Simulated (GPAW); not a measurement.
The system is HfB.

```xyz
2
Lattice="0.0000 2.3100 2.3100 2.3100 0.0000 2.3100 2.3100 2.3100 0.0000" Properties=species:S:1:pos:R:3 pbc="T T T"
Hf    2.3100    2.3100    2.3100
B     0.0000    0.0000    0.0000
```

Base run:

- Program: GPAW 26.7.0
- Functional: PBE
- Potentials or basis: GPAW PAW data sets (gpaw-data 1.2.1)
- Cutoff: 800 eV
- Basis: pw
- k mesh: 8 × 8 × 8
- Occupations: fermi-dirac, width 0.05 eV
- Spin: no spin polarisation
- Hubbard terms: Hf d U = 8 eV

Its results: pressure 64.5 GPa.

Task: The run is repeated on the same cell with these changes: cutoff from 800 eV to 600 eV; hubbard terms from Hf d U = 8 eV to Hf d U = 5 eV. What comes out?

Result: Pressure 51.5 GPa.

Caveats: the pressure on the cell as given is tens of GPa; U without spin polarisation on a metal has little footing; the U is typed as a test and isn't derived for this compound; the cutoff is short for stress and forces, so pressures can be off by a GPa or more (some runs).

Wall-clock times with 2 atoms in the input: PBE+U single point, 9.9 s on one thread of Arm Neoverse V1; PBE+U band structure, 31 s on one thread of Intel Xeon 6975P-C (Granite Rapids). Each time covers all that its run computed. The hosts were shared with other jobs.
